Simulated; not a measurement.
**O⁺ in [He] 2s2 2p3: an all-electron calculation**

Wanted: eigenvalues, radial structure and energy terms of the oxygen ion O+.

The numbers are computed with a radial shooting solver on a logarithmic mesh, Libxc functionals (Dirac Kohn-Sham, LDA (Slater exchange, Perdew-Wang correlation), spin-unpolarised, spherical densities, finite nucleus; open shells are shared between the two j in proportion to 2j + 1), except any that are marked as measured or tabulated.

## 1. Starting point

```
element            : oxygen (Z = 8)
charge             : +1
electrons          : 7
configuration      : [He] 2s2 2p3
nuclear rms radius : 2.6991 fm
```

The outer shells:

O⁺
```
[He] core
2s [↑↓]
2p [↑ ][↑ ][↑ ]
```

## 2. Self-consistent calculation

Settings of this run:

```text
Z 8
configuration [He] 2s2 2p3 3s0 3p0
relativity Dirac
functional lda,pw
spin unpolarised
j_filling average
nucleus finite rms 2.6991 fm
c 137.035999084
```

Run with:

```
python run_ks.py task.json out
```

This one command runs every case of the session in turn.

**Question.** What will this run give?

**Answer**, as computed:

| quantity | value |
| --- | --- |
| total energy | -73.91685 hartree |
| exchange-correlation share of it | 9.91 % |
| −T/E | 0.9971 |
| highest occupied level | 2p3/2, -24.574 eV |
| most extended occupied level | 2p3/2, <r> = 1.11 bohr |
| radius at density 0.001 e/bohr³ | 2.88 bohr |
| maxima of the radial density | 2 |
| ionisation energy, NIST | 35.121 (exp.) eV |

**Reading.** The radial density shows 2 maxima for 2 occupied principal shells. The top level binds by 24.574 eV, 70 % of the NIST ionisation energy of 35.121 eV; the potential of a semilocal functional falls off too fast, so its top eigenvalue is too shallow. Spin polarisation and multiplet splitting are left out.

**Sources of the measured values.**

NIST reports: ionisation energy of O⁺ 35.1211 eV.

The run behind this took 0.07 s on one thread of Arm Neoverse N1. The host was shared with other jobs, which can slow a run.
